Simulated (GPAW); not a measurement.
Set up this calculation in GPAW 26.7.0, as an ASE script.

| Quantity | Value |
| --- | --- |
| Task | single point |
| Functional | PBEsol |
| Potentials or basis | PAW data sets generated in the run's folder for this functional |
| Cutoff | 600 eV |
| Basis | pw |
| k mesh | 8 × 8 × 4 |
| Occupations | fermi-dirac, width 0.05 eV |
| Spin | no spin polarisation |
| Maxiter | 150 |

The system is HfTeS.

```
Hf Te S
1.0
     3.81538    0.00000    0.00000
    -1.90769    3.30422    0.00000
     0.00000    0.00000    6.60612
Hf Te S
1 1 1
Cartesian
  -0.0023 2.1931 0.1814
  -0.0021 0.0754 4.9633
  1.9555 1.0724 1.4813
```

The cell comes from a database or a generator and needn't be the stable form of this composition.

The cell isn't the ideal one: atoms moved at random, drawn with an rms of 0.05 Å.

These files were run (other wordings do the same):

run.py

```python
from ase import Atoms
from ase.dft.bandgap import bandgap
from ase.io import write
from ase.units import GPa
from gpaw import GPAW, PW, setup_paths

setup_paths.insert(0, '.')

atoms = Atoms(['Hf', 'Te', 'S'],
              cell=[[3.8153823525, 0.0, 0.0],
                    [-1.9076911762, 3.3042180424, 0.0],
                    [0.0, 0.0, 6.6061161862]],
              scaled_positions=[[0.331261, 0.663736, 0.027464],
                                [0.010875, 0.022826, 0.751313],
                                [0.674822, 0.324564, 0.224225]],
              pbc=True)

calc = GPAW(mode=PW(600),
            xc='PBEsol',
            kpts={'size': (8, 8, 4), 'gamma': True},
            occupations={'name': 'fermi-dirac', 'width': 0.05},
            nbands=24,
            convergence={'density': 1e-05, 'energy': 1e-05},
            maxiter=150,
            txt='gpaw.txt')
atoms.calc = calc
energy = atoms.get_potential_energy()
forces = atoms.get_forces()
stress = atoms.get_stress()
calc.write('gs.gpw')
write('result.traj', atoms)
print(f'Energy: {energy:.6f} eV')
print('Forces (eV/A):')
print(forces.round(4))
print('Stress (GPa):', (stress / GPa).round(3))
print('Fermi level:', round(calc.get_fermi_level(), 4), 'eV')
print(f'Gap: {bandgap(calc)[0]:.4f} eV, direct: {bandgap(calc, direct=True)[0]:.4f} eV')
```

Potentials or basis: PAW data sets generated in the run's folder for this functional, pw.

Run with:

```console
$ gpaw-setup -f PBEsol Hf S Te
$ OMP_NUM_THREADS=1 python run.py
```

Results of the run:

| Property | Result |
| --- | --- |
| Pressure | -1.3 GPa |
| Largest force | 0.610 eV/Å |
| Band gap on the k mesh | none (metal or under the smearing width) |

Wall time 2.7 min on 1 thread of Arm Neoverse V2, on a shared host, peak memory 0.39 GiB.
